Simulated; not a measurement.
# InP3: a relaxation, part 2 of 3

Aim: relax the cell and atoms of InP3.

DFT r2SCAN, scalar-relativistic, plane waves, PAW. Earlier steps stand in the parts before.

**3. Full relaxation**

Input file input.yaml:

```yaml
crystal:
  lattice:
    - [3.7244993001, 2.1503406735, 3.295]
    - [-3.7244993001, 2.1503406735, 3.295]
    - [0.0, -4.300681347, 3.295]
  atoms:
    - { symbol: In, position: [0.2755, 0.2755, 0.2755] }
    - { symbol: In, position: [0.7245, 0.7245, 0.7245] }
    - { symbol: P, position: [0.7963, 0.2414, 0.7963] }
    - { symbol: P, position: [0.7963, 0.7963, 0.2414] }
    - { symbol: P, position: [0.2414, 0.7963, 0.7963] }
    - { symbol: P, position: [0.2037, 0.7586, 0.2037] }
    - { symbol: P, position: [0.7586, 0.2037, 0.2037] }
    - { symbol: P, position: [0.2037, 0.2037, 0.7586] }
basis:
  ecutwfc: 500
kpoints:
  mp_grid: { grid: [6, 6, 6] }
hamiltonian:
  xc: r2scan
scf:
  occupations: { method: gaussian, width: 0.01 }
output:
  forces: true
  stress: true
  eigenvalues: true
relax:
  adjacent_minimum: "off"
  f_tol: 0.005
  max_steps: 80
  cell: { stress_tol: 0.05 }
```

On the command line:

```console
dft run input.yaml --threads 2 --pin off --max-ram 5120MiB --backend cpu --events-out ev --progress --plain --runs-dir out
```

The program printed:

```text
Warning: RAYON_NUM_THREADS=2 ignored (pool sized by the plan → 2); use --threads N
Engine: dft, x86_64-unknown-linux-gnu
Pseudopotentials: kind: paw
Pseudopotential: In, paw, valence charge 13, recommended cutoff 500 eV (meta_gga), In.paw
Pseudopotential: P, paw, valence charge 5, recommended cutoff 500 eV (meta_gga), P.paw
Functional definition: r2SCAN
  parameter k0 = 0.174
  parameter k1 = 0.065
  parameter a1 = 4.9479
  exchange = r2scan_x(k0 = k0, k1 = k1, a1 = a1)
  correlation = r2scan_c
Crystal: 8 atoms, lattice volume = 158.337 Å³
Basis set: ecut = 500 eV, 4009 PW (Γ), exchange–correlation on 160×160×160 points (64 copies of the dense FFT grid, shifted against one another)
Bands: 36, of which v1, the nominal top of the filled ones, is band 28 counted from 1 (27 counted from 0)
Symmetry: 12 space group operations
Space group: R-3m (ITA 166), of the structure as read, at distance tolerance 5.4e-5 Å
k-points: 32 of 216
Non-local potential: In, projectors of the file, l = 0: 2, l = 1: 2, l = 2: 2, l = 3: 2
Non-local potential: P, projectors of the file, l = 0: 2, l = 1: 2, l = 2: 2
PAW form: soft (Blöchl's): semilocal exchange-correlation on the pseudo side does not see the compensation charge
PAW frozen core: In, regenerated for the run's functional (the file was generated under x = pbe(κ = 0.804, μ = 0.2195149727645171), c = pbe(β = 0.06672455060314922))
PAW frozen core: P, regenerated for the run's functional (the file was generated under x = pbe(κ = 0.804, μ = 0.2195149727645171), c = pbe(β = 0.06672455060314922))
PAW one-centre angular grid: In, 590 points (default); XC on 289 of its mesh's 2783 points in the sphere
PAW one-centre angular grid: P, 302 points (default); XC on 160 Gauss nodes
Initial density: superposition of atomic densities (neutral atoms: chi_scale 0, normalization atom), corrected by the library's trained network
Initial wavefunctions: pseudopotential atomic-orbital guess
Functional: x = r2scan, c = r2scan; τ floored in thin density (d = 2e-4 eV/Å³)
SCF iter   1: F=—  HF=-15779.666024 eV  |F-HF|=—  |Δ(HF+E_count)|=         —  Δρ=6.65e-3  dr2=4.81e-2  dr2_τ=5.29e-2  ethr=1.77e-3  ⟨swp⟩=9.2  Hψ=6316  notcnv=0
preconditioner: auto → Resta (q_TF=auto, 2.294 Å⁻¹)  ε∞=4.2  [insulator: Δε(μ)=0.020 eV  Ē_g=12.391 eV  σ=0.010 eV  W_gap=0.66  n_scr=26 (ndim 8)  ℏωp=22.1 eV  f_vac=0.000  D(μ)=2.23/eV (n_scr^D=6)  ε∞_Penn≈4.2]
SCF iter   2: F=—  HF=-15779.743907 eV  |F-HF|=—  |Δ(HF+E_count)|=   7.79e-2  Δρ=3.53e-3  dr2=1.27e-2  dr2_τ=3.37e-4  ethr=8.58e-5  ⟨swp⟩=3.0  Hψ=2653  notcnv=0  defer=74
SCF iter   3: F=—  HF=-15779.745556 eV  |F-HF|=—  |Δ(HF+E_count)|=   1.65e-3  Δρ=1.07e-3  dr2=1.20e-3  dr2_τ=3.23e-5  ethr=2.27e-5  ⟨swp⟩=3.1  Hψ=2125  notcnv=0  defer=74
SCF iter   4: F=—  HF=-15779.745998 eV  |F-HF|=—  |Δ(HF+E_count)|=   4.42e-4  Δρ=1.59e-4  dr2=3.54e-5  dr2_τ=3.27e-6  ethr=2.15e-6  ⟨swp⟩=3.0  Hψ=2155  notcnv=0  defer=74
SCF iter   5: F=—  HF=-15779.746019 eV  |F-HF|=—  |Δ(HF+E_count)|=   2.11e-5  Δρ=3.72e-5  dr2=2.51e-6  dr2_τ=7.25e-8  ethr=6.33e-8  ⟨swp⟩=3.0  Hψ=2360  notcnv=0  defer=74
SCF iter   6: F=-15779.746021 eV  HF=-15779.746021 eV  |F-HF|=8.13e-9  |Δ(HF+E_count)|=   1.28e-6  Δρ=7.47e-6  dr2=9.01e-8  dr2_τ=1.26e-8  ethr=1.79e-10  ⟨swp⟩=11.3  Hψ=6809  notcnv=0
SCF 1 converged in 6 iterations: F = -15779.746021 eV  dr2 = 9.01e-8
relax step   1: F+E_penalty+E_count = -15779.74602066 eV  Δ(F+E_penalty+E_count) = +0.000e0 eV  max|allowed force component| = 6.613e-2 eV/Å  Δτ_max = 0.0000 Å  P = +1.577 GPa  Ω = 158.337 Å³  (6 SCF iters, dr2 threshold 1.00e-7 eV, accepted)
Crystal: 8 atoms, lattice volume = 166.530 Å³
Basis set: ecut = 500 eV, 4207 PW (Γ), exchange–correlation on 160×160×160 points (64 copies of the dense FFT grid, shifted against one another)
Initial density: handed on by an earlier stage of this run
Initial wavefunctions: those handed on with the density
iter 1 solved again at ethr=4.64e-5 eV; its pass at ethr=3.10e-3 eV (dr2=2.60e-2 eV) is discarded
SCF iter   1: F=—  HF=-15779.602974 eV  |F-HF|=—  |Δ(HF+E_count)|=         —  Δρ=3.93e-3  dr2=2.63e-2  dr2_τ=1.25e-1  ethr=4.64e-5  ⟨swp⟩=3.2  Hψ=7164  notcnv=0
preconditioner: auto → Kerker (q_TF=auto, 2.275 Å⁻¹)  [metal: Δε(μ)=0.007 eV  Ē_g=12.200 eV  σ=0.010 eV  W_gap=0.37  n_scr=26 (ndim 8)  ℏωp=21.5 eV  f_vac=0.001  D(μ)=6.23/eV (n_scr^D=44)]
SCF iter   2: F=—  HF=-15779.762248 eV  |F-HF|=—  |Δ(HF+E_count)|=   1.59e-1  Δρ=2.43e-3  dr2=8.21e-3  dr2_τ=3.42e-4  ethr=4.64e-5  ⟨swp⟩=4.1  Hψ=2801  notcnv=0
SCF iter   3: F=—  HF=-15779.762565 eV  |F-HF|=—  |Δ(HF+E_count)|=   3.17e-4  Δρ=1.32e-3  dr2=2.58e-3  dr2_τ=2.48e-5  ethr=1.47e-5  ⟨swp⟩=2.1  Hψ=1578  notcnv=0
SCF iter   4: F=—  HF=-15779.763027 eV  |F-HF|=—  |Δ(HF+E_count)|=   4.62e-4  Δρ=2.34e-4  dr2=1.24e-4  dr2_τ=1.55e-6  ethr=4.61e-6  ⟨swp⟩=2.4  Hψ=1833  notcnv=0
SCF iter   5: F=—  HF=-15779.763055 eV  |F-HF|=—  |Δ(HF+E_count)|=   2.76e-5  Δρ=5.34e-5  dr2=7.56e-6  dr2_τ=3.69e-7  ethr=2.21e-7  ⟨swp⟩=3.0  Hψ=2175  notcnv=0
SCF iter   6: F=—  HF=-15779.763055 eV  |F-HF|=—  |Δ(HF+E_count)|=   5.80e-7  Δρ=1.88e-5  dr2=1.40e-6  dr2_τ=1.03e-8  ethr=1.35e-8  ⟨swp⟩=2.2  Hψ=2032  notcnv=0
SCF iter   7: F=-15779.763055 eV  HF=-15779.763055 eV  |F-HF|=7.54e-8  |Δ(HF+E_count)|=   7.50e-8  Δρ=7.16e-6  dr2=1.97e-7  dr2_τ=2.24e-9  ethr=1.43e-9  ⟨swp⟩=7.3  Hψ=5138  notcnv=0
SCF 2 converged in 7 iterations: F = -15779.763055 eV  dr2 = 1.97e-7
relax step   2: F+E_penalty+E_count = -15779.76305520 eV  Δ(F+E_penalty+E_count) = -1.703e-2 eV  max|allowed force component| = 7.548e-2 eV/Å  Δτ_max = 0.0417 Å  P = -1.005 GPa  Ω = 166.530 Å³  energy of the carried Pulay correction = -8.733e-4 eV  (7 SCF iters, dr2 threshold 8.00e-7 eV, accepted)
Crystal: 8 atoms, lattice volume = 163.720 Å³
Basis set: ecut = 500 eV, 4087 PW (Γ), exchange–correlation on 160×160×160 points (64 copies of the dense FFT grid, shifted against one another)
iter 1 solved again at ethr=6.67e-6 eV; its pass at ethr=3.10e-3 eV (dr2=3.73e-3 eV) is discarded
SCF iter   1: F=—  HF=-15779.739524 eV  |F-HF|=—  |Δ(HF+E_count)|=         —  Δρ=1.60e-3  dr2=3.87e-3  dr2_τ=2.79e-2  ethr=6.67e-6  ⟨swp⟩=3.9  Hψ=7066  notcnv=0
preconditioner: auto → Resta (q_TF=auto, 2.282 Å⁻¹)  ε∞=4.1  [insulator: Δε(μ)=0.034 eV  Ē_g=12.250 eV  σ=0.010 eV  W_gap=0.98  n_scr=26 (ndim 8)  ℏωp=21.7 eV  f_vac=0.000  D(μ)=0.26/eV (n_scr^D=0)  ε∞_Penn≈4.1]
SCF iter   2: F=—  HF=-15779.776454 eV  |F-HF|=—  |Δ(HF+E_count)|=   3.69e-2  Δρ=8.35e-4  dr2=1.12e-3  dr2_τ=5.64e-5  ethr=6.67e-6  ⟨swp⟩=3.9  Hψ=2906  notcnv=0
SCF iter   3: F=—  HF=-15779.776519 eV  |F-HF|=—  |Δ(HF+E_count)|=   6.50e-5  Δρ=5.21e-4  dr2=4.27e-4  dr2_τ=5.77e-6  ethr=1.99e-6  ⟨swp⟩=1.2  Hψ=1189  notcnv=0
SCF iter   4: F=—  HF=-15779.776588 eV  |F-HF|=—  |Δ(HF+E_count)|=   6.85e-5  Δρ=5.19e-5  dr2=4.14e-6  dr2_τ=1.32e-7  ethr=7.62e-7  ⟨swp⟩=2.7  Hψ=1992  notcnv=0
SCF iter   5: F=-15779.776590 eV  HF=-15779.776590 eV  |F-HF|=7.75e-8  |Δ(HF+E_count)|=   2.36e-6  Δρ=1.34e-5  dr2=3.21e-7  dr2_τ=1.59e-8  ethr=1.43e-9  ⟨swp⟩=9.0  Hψ=6245  notcnv=0
SCF 3 converged in 5 iterations: F = -15779.776590 eV  dr2 = 3.21e-7
relax step   3: F+E_penalty+E_count = -15779.77659012 eV  Δ(F+E_penalty+E_count) = -1.353e-2 eV  max|allowed force component| = 3.816e-2 eV/Å  Δτ_max = 0.0220 Å  P = -0.011 GPa  Ω = 163.720 Å³  energy of the carried Pulay correction = -5.788e-4 eV  (5 SCF iters, dr2 threshold 8.00e-7 eV, accepted)
Crystal: 8 atoms, lattice volume = 163.258 Å³
Basis set: ecut = 500 eV, 4099 PW (Γ), exchange–correlation on 160×160×160 points (64 copies of the dense FFT grid, shifted against one another)
iter 1 solved again at ethr=1.24e-6 eV; its pass at ethr=3.10e-3 eV (dr2=6.95e-4 eV) is discarded
SCF iter   1: F=—  HF=-15779.771976 eV  |F-HF|=—  |Δ(HF+E_count)|=         —  Δρ=7.55e-4  dr2=6.80e-4  dr2_τ=6.03e-3  ethr=1.24e-6  ⟨swp⟩=4.0  Hψ=6824  notcnv=0
preconditioner: auto → Resta (q_TF=auto, 2.283 Å⁻¹)  ε∞=4.2  [insulator: Δε(μ)=0.025 eV  Ē_g=12.253 eV  σ=0.010 eV  W_gap=0.93  n_scr=26 (ndim 8)  ℏωp=21.7 eV  f_vac=0.000  D(μ)=0.64/eV (n_scr^D=0)  ε∞_Penn≈4.2]
SCF iter   2: F=—  HF=-15779.777836 eV  |F-HF|=—  |Δ(HF+E_count)|=   5.86e-3  Δρ=3.97e-4  dr2=2.06e-4  dr2_τ=9.51e-6  ethr=1.21e-6  ⟨swp⟩=3.1  Hψ=2802  notcnv=0
SCF iter   3: F=—  HF=-15779.777869 eV  |F-HF|=—  |Δ(HF+E_count)|=   3.36e-5  Δρ=2.34e-4  dr2=7.03e-5  dr2_τ=1.12e-6  ethr=3.68e-7  ⟨swp⟩=1.4  Hψ=1170  notcnv=0
SCF iter   4: F=—  HF=-15779.777894 eV  |F-HF|=—  |Δ(HF+E_count)|=   2.45e-5  Δρ=1.83e-5  dr2=5.90e-7  dr2_τ=3.58e-8  ethr=1.26e-7  ⟨swp⟩=2.4  Hψ=1834  notcnv=0
SCF iter   5: F=-15779.777894 eV  HF=-15779.777894 eV  |F-HF|=4.83e-8  |Δ(HF+E_count)|=   5.43e-7  Δρ=5.63e-6  dr2=5.66e-8  dr2_τ=1.09e-9  ethr=1.91e-10  ⟨swp⟩=8.2  Hψ=6038  notcnv=0
SCF 4 converged in 5 iterations: F = -15779.777894 eV  dr2 = 5.66e-8
relax step   4: F+E_penalty+E_count = -15779.77789439 eV  Δ(F+E_penalty+E_count) = -1.304e-3 eV  max|allowed force component| = 1.820e-2 eV/Å  Δτ_max = 0.0106 Å  P = +0.083 GPa  Ω = 163.258 Å³  energy of the carried Pulay correction = -5.299e-4 eV  (5 SCF iters, dr2 threshold 1.07e-7 eV, accepted)
Crystal: 8 atoms, lattice volume = 163.407 Å³
iter 1 solved again at ethr=3.20e-8 eV; its pass at ethr=3.10e-3 eV (dr2=1.79e-5 eV) is discarded
SCF iter   1: F=—  HF=-15779.777943 eV  |F-HF|=—  |Δ(HF+E_count)|=         —  Δρ=1.03e-4  dr2=2.04e-5  dr2_τ=3.59e-5  ethr=3.20e-8  ⟨swp⟩=3.0  Hψ=6455  notcnv=0
preconditioner: auto → Resta (q_TF=auto, 2.282 Å⁻¹)  ε∞=4.1  [insulator: Δε(μ)=0.023 eV  Ē_g=12.249 eV  σ=0.010 eV  W_gap=0.89  n_scr=26 (ndim 8)  ℏωp=21.7 eV  f_vac=0.000  D(μ)=0.80/eV (n_scr^D=0)  ε∞_Penn≈4.1]
SCF iter   2: F=—  HF=-15779.778007 eV  |F-HF|=—  |Δ(HF+E_count)|=   6.42e-5  Δρ=5.43e-5  dr2=3.57e-6  dr2_τ=1.51e-7  ethr=3.20e-8  ⟨swp⟩=2.0  Hψ=2047  notcnv=0
SCF iter   3: F=—  HF=-15779.778008 eV  |F-HF|=—  |Δ(HF+E_count)|=   5.44e-7  Δρ=2.46e-5  dr2=7.10e-7  dr2_τ=1.10e-8  ethr=6.37e-9  ⟨swp⟩=2.3  Hψ=1513  notcnv=0
SCF iter   4: F=-15779.778008 eV  HF=-15779.778008 eV  |F-HF|=5.08e-9  |Δ(HF+E_count)|=   2.92e-7  Δρ=3.08e-6  dr2=1.37e-8  dr2_τ=3.32e-10  ethr=4.17e-11  ⟨swp⟩=5.4  Hψ=6483  notcnv=0
SCF 5 converged in 4 iterations: F = -15779.778008 eV  dr2 = 1.37e-8
relax step   5: F+E_penalty+E_count = -15779.77800830 eV  Δ(F+E_penalty+E_count) = -1.139e-4 eV  max|allowed force component| = 7.133e-3 eV/Å  Δτ_max = 0.0013 Å  P = +0.028 GPa  Ω = 163.407 Å³  energy of the carried Pulay correction = -5.456e-4 eV  (4 SCF iters, dr2 threshold 2.34e-8 eV, accepted)
Crystal: 8 atoms, lattice volume = 163.453 Å³
Basis set: ecut = 500 eV, 4123 PW (Γ), exchange–correlation on 160×160×160 points (64 copies of the dense FFT grid, shifted against one another)
iter 1 solved again at ethr=3.88e-8 eV; its pass at ethr=3.10e-3 eV (dr2=2.17e-5 eV) is discarded
SCF iter   1: F=—  HF=-15779.777920 eV  |F-HF|=—  |Δ(HF+E_count)|=         —  Δρ=1.05e-4  dr2=2.29e-5  dr2_τ=1.13e-4  ethr=3.88e-8  ⟨swp⟩=2.5  Hψ=5930  notcnv=0
preconditioner: auto → Resta (q_TF=auto, 2.282 Å⁻¹)  ε∞=4.1  [insulator: Δε(μ)=0.022 eV  Ē_g=12.248 eV  σ=0.010 eV  W_gap=0.89  n_scr=26 (ndim 8)  ℏωp=21.7 eV  f_vac=0.000  D(μ)=0.83/eV (n_scr^D=0)  ε∞_Penn≈4.1]
SCF iter   2: F=—  HF=-15779.778023 eV  |F-HF|=—  |Δ(HF+E_count)|=   1.03e-4  Δρ=3.50e-5  dr2=1.43e-6  dr2_τ=2.91e-7  ethr=3.88e-8  ⟨swp⟩=2.7  Hψ=2083  notcnv=0
SCF iter   3: F=—  HF=-15779.778022 eV  |F-HF|=—  |Δ(HF+E_count)|=   1.78e-6  Δρ=2.19e-5  dr2=5.55e-7  dr2_τ=1.04e-8  ethr=2.55e-9  ⟨swp⟩=2.0  Hψ=1492  notcnv=0
SCF iter   4: F=—  HF=-15779.778022 eV  |F-HF|=—  |Δ(HF+E_count)|=   2.31e-7  Δρ=2.29e-6  dr2=1.39e-8  dr2_τ=4.07e-10  ethr=9.91e-10  ⟨swp⟩=2.1  Hψ=1574  notcnv=0
SCF iter   5: F=-15779.778022 eV  HF=-15779.778022 eV  |F-HF|=3.09e-11  |Δ(HF+E_count)|=   1.38e-9  Δρ=6.13e-7  dr2=1.20e-9  dr2_τ=1.48e-11  ethr=5.68e-12  ⟨swp⟩=7.2  Hψ=5494  notcnv=0
SCF 6 converged in 5 iterations: F = -15779.778022 eV  dr2 = 1.20e-9
relax step   6: F+E_penalty+E_count = -15779.77802188 eV  Δ(F+E_penalty+E_count) = -1.358e-5 eV  max|allowed force component| = 1.987e-3 eV/Å  Δτ_max = 0.0015 Å  P = +0.006 GPa  Ω = 163.453 Å³  energy of the carried Pulay correction = -5.505e-4 eV  (5 SCF iters, dr2 threshold 3.18e-9 eV, accepted)
Initial wavefunctions: pseudopotential atomic-orbital guess (no wavefunctions were taken with the density)
iter 1 solved again at ethr=4.55e-7 eV; its pass at ethr=3.10e-3 eV (dr2=2.55e-4 eV) is discarded
SCF iter   1: F=—  HF=-15779.778623 eV  |F-HF|=—  |Δ(HF+E_count)|=         —  Δρ=2.60e-5  dr2=1.35e-7  dr2_τ=8.36e-7  ethr=4.55e-7  ⟨swp⟩=4.2  Hψ=10181  notcnv=0
eigensolver tolerance schedule: the retry pair's looser diagonalisation over-reported the residual by 1891.18 of it (diagonalisation noise at 0.38 of the residual, at the tolerance the schedule requests for it); recorded, not acted on — ethr = c·dr2/N_el stays at c = 1.0e-1
preconditioner: auto → Resta (q_TF=auto, 2.282 Å⁻¹)  ε∞=4.1  [insulator: Δε(μ)=0.023 eV  Ē_g=12.248 eV  σ=0.010 eV  W_gap=0.89  n_scr=26 (ndim 8)  ℏωp=21.7 eV  f_vac=0.000  D(μ)=0.82/eV (n_scr^D=0)  ε∞_Penn≈4.1]
SCF iter   2: F=—  HF=-15779.778620 eV  |F-HF|=—  |Δ(HF+E_count)|=   2.55e-6  Δρ=1.35e-5  dr2=3.61e-8  dr2_τ=3.35e-8  ethr=2.40e-10  ⟨swp⟩=3.4  Hψ=2501  notcnv=0
SCF iter   3: F=—  HF=-15779.778620 eV  |F-HF|=—  |Δ(HF+E_count)|=   3.08e-7  Δρ=1.69e-6  dr2=1.25e-9  dr2_τ=4.75e-10  ethr=6.45e-11  ⟨swp⟩=2.0  Hψ=2048  notcnv=0
SCF iter   4: F=-15779.778620 eV  HF=-15779.778620 eV  |F-HF|=5.46e-12  |Δ(HF+E_count)|=   4.10e-9  Δρ=1.50e-7  dr2=3.76e-11  dr2_τ=6.47e-12  ethr=1.00e-12  ⟨swp⟩=6.1  Hψ=6353  notcnv=0
SCF 7 converged in 4 iterations: F = -15779.778620 eV  dr2 = 3.76e-11
relax step   7: F+E_penalty+E_count = -15779.77862035 eV  Δ(F+E_penalty+E_count) = -5.985e-4 eV  max|allowed force component| = 1.937e-3 eV/Å  Δτ_max = 0.0000 Å  P = +0.008 GPa  Ω = 163.453 Å³  stress off target by 7.85e-3 GPa  SCF on the basis re-selected at this cell (its energy is not comparable with the rows above)  (4 SCF iters)
basis re-selected at this cell: Δ(F+E_penalty+E_count) = -5.985e-4 eV, ΔP = +0.002 GPa vs the last step (what re-selecting the basis moved, of the pressure what is left beyond the Pulay correction that the steps carried, after the strain that the cell walked since its last selection, with what the two solves' SCF thresholds leave and, on support functions, any second-order correction that the steps lacked; it is no measure of the basis error at this ecutwfc). This SCF's stress stands 7.85e-3 GPa from its target on what of the cell is left free (relax.cell.stress_tol is 5.00e-2 GPa) and its largest allowed force component is 1.94e-3 eV/Å (relax.f_tol is 5.00e-3 eV/Å): within both
SCF converged after 4 iterations
Free energy (F): -15779.778620 eV
Harris-Foulkes:  -15779.778620 eV  (|F-HF|=5.46e-12)
Internal energy: -15779.778579 eV  (E = F + TS)
E sigma→0 (E₀):  -15779.778600 eV
Entropy (-TS):   -0.000041 eV (-0.005 meV/atom)
Fermi energy:    7.887905 eV
--- Per-component energies (eV) ---
  E_band       = -59.932205
  E_kinetic    = 905.549549
  E_local      = -2916.667103  (includes V_loc(G=0)·N_el)
  E_nonlocal   = 936.359367
  E_hartree    = 1129.882328
  E_xc         = -751.182723
  E_vxc        = -602.269728  (∫ρ·V_xc dr)
  E_paw        = -11825.015187  (= ΣΔE_a)
  E_vpaw       = -674.803795  (= ΣTr[D̂ρ^β])
  E_aug_tail   = 0.000019  (compensation charges beyond the density's cutoff)
  E_vtau       = 32.134849  (kinetic-family band-sum trace: ∫τ·v_τ [+ j·A + Jᵃ·Aᵃ] dr)
  E_ewald      = -3260.090868
  E_core_change = 1.386039  (= ΣΔE_core)
  E_smearing   = -0.000041  (= −TS)
  E_closure    = -0.000000  (closes the sum)
  Σ components = -15779.778620   (vs F -15779.778620, Δ=0.00e0)
--- Forces (eV/Å), atoms counted from 1 ---
  atom   1  In     0.00000000    -0.00000000    -0.00105794
  atom   2  In     0.00000000     0.00000000     0.00105794
  atom   3  P     -0.00114905     0.00066341    -0.00193725
  atom   4  P      0.00000000    -0.00132681    -0.00193725
  atom   5  P      0.00114905     0.00066341    -0.00193725
  atom   6  P      0.00114905    -0.00066341     0.00193725
  atom   7  P     -0.00114905    -0.00066341     0.00193725
  atom   8  P      0.00000000     0.00132681     0.00193725
  max |Σ_I F_I| component: 1.11e-16 eV/Å
--- Stress (GPa, compression-positive) ---
        0.007360       0.000000      -0.000000
        0.000000       0.007360       0.000000
        0.000000       0.000000       0.007852
  P = ⅓ Tr σ = 0.0075 GPa (0.075 kbar)
--- Band table (eV; the first three rows and the last of 32) ---
  k-point 0: bands = ["-7.1339", "-7.1339", "-7.0037", "-7.0037", "-6.9187", "-6.9073", "-6.8902", "-6.8902", "-6.8689", "-6.8689", "-6.8457", "-4.0836", "-4.0836", "-0.7488", "-0.7488", "-0.0546", "1.2145", "2.8706", "2.8706", "3.3718", "4.5353", "4.5353", "4.5980", "5.6864", "5.6864", "5.9779", "7.1696", "7.1696", "7.7808", "7.7982", "10.4594", "10.5552", "10.5552", "11.8125", "12.7918", "12.7918"]
  k-point 1: bands = ["-7.1482", "-7.1252", "-7.0088", "-6.9995", "-6.9252", "-6.9189", "-6.8897", "-6.8892", "-6.8747", "-6.8713", "-6.7082", "-4.2801", "-4.0563", "-0.9720", "-0.8360", "0.1276", "1.5130", "2.6588", "2.9539", "3.4593", "4.3038", "4.5338", "4.9680", "5.1704", "5.5965", "6.1751", "6.7905", "7.0006", "7.7836", "9.0114", "10.6115", "10.9237", "11.0019", "12.0525", "12.2568", "13.0270"]
  k-point 2: bands = ["-7.1598", "-7.1049", "-7.0220", "-6.9952", "-6.9286", "-6.9206", "-6.8877", "-6.8864", "-6.8774", "-6.8771", "-6.4341", "-4.7188", "-3.9974", "-1.1539", "-1.0196", "0.2042", "2.1105", "2.6153", "3.2445", "3.2846", "3.8277", "4.3097", "5.1872", "5.2910", "5.3454", "6.1690", "6.6435", "6.7219", "8.7981", "9.9904", "10.8421", "11.4975", "11.6205", "11.6384", "12.6299", "12.8494"]
  k-point 31: bands = ["-7.0702", "-6.9945", "-6.9945", "-6.9757", "-6.9757", "-6.9108", "-6.9083", "-6.9083", "-6.8833", "-6.8833", "-5.8195", "-4.4875", "-4.4875", "-1.9171", "-1.9171", "-0.5510", "0.6287", "0.8281", "4.2160", "4.8503", "4.8503", "6.0419", "6.0419", "6.8126", "7.8989", "7.8989", "8.1149", "8.1149", "9.8833", "9.9546", "9.9546", "10.2345", "10.2345", "10.3200", "10.6735", "11.1914"]
--- Relaxed structure (6 steps of the walk, 6 accepted, 1 SCFs on fresh bases) ---
  F+E_penalty+E_count = -15779.77862035 eV   max|allowed force component| = 1.937e-3 eV/Å   (the final SCF, on the basis selected at the relaxed cell)
  cell:  # Å, volume = 163.4526 Å³
    - [3.7411719997453905, 2.1599666611376915, 3.371209453852292]
    - [-3.7411719997453905, 2.1599666611376915, 3.371209453852292]
    - [9.258583603950854e-35, -4.319933322275384, 3.371209453852292]
  atoms:
    - { symbol: In, position: [0.26992455309485447, 0.26992455309485447, 0.2699245530948545] }
    - { symbol: In, position: [0.7300754469051457, 0.7300754469051457, 0.7300754469051458] }
    - { symbol: P, position: [0.7982725776824854, 0.24439579557136903, 0.7982725776824855] }
    - { symbol: P, position: [0.7982725776824854, 0.7982725776824854, 0.2443957955713691] }
    - { symbol: P, position: [0.24439579557136898, 0.7982725776824855, 0.7982725776824855] }
    - { symbol: P, position: [0.20172742231751456, 0.7556042044286311, 0.20172742231751464] }
    - { symbol: P, position: [0.7556042044286311, 0.20172742231751456, 0.20172742231751464] }
    - { symbol: P, position: [0.2017274223175146, 0.2017274223175146, 0.7556042044286311] }
```

Run time: 98 s. Hardware: 2 threads of Intel Xeon Platinum 8375C at 2.90GHz (Ice Lake), shared host; peak memory 0.84 GiB.

Relaxation path:

```csv
step,E - E(step 1) (eV/cell),largest force component (eV/Å),pressure (GPa),volume (Å³)
1,0.0000,0.0661,1.58,158.34
2,-0.0170,0.0755,-1.01,166.53
3,-0.0306,0.0382,-0.01,163.72
4,-0.0319,0.0182,0.08,163.26
5,-0.0320,0.0071,0.03,163.41
6,-0.0320,0.0020,0.01,163.45
7,-0.0326,0.0019,0.01,163.45
```

Step 1 is the start. Step 7 repeats the geometry before it on a plane-wave basis chosen anew for that cell, so its energy need not be comparable with the rows above.

Lengths and angles in the start's conventional setting:

|  | before | after | change |
| --- | --- | --- | --- |
| a (Å) | 7.449 | 7.482 | +0.4 % |
| b (Å) | 7.449 | 7.482 | +0.4 % |
| c (Å) | 9.885 | 10.114 | +2.3 % |
| volume (Å³/atom) | 19.79 | 20.43 | +3.2 % |
| shortest distance (Å) | 2.205 | 2.206 | 0.0 % |
| space group (0.01 Å) | R-3m | R-3m | same |

The run keeps the 12 symmetry operations of the start, so it could not have lowered the symmetry.

[end of part 2 of 3]
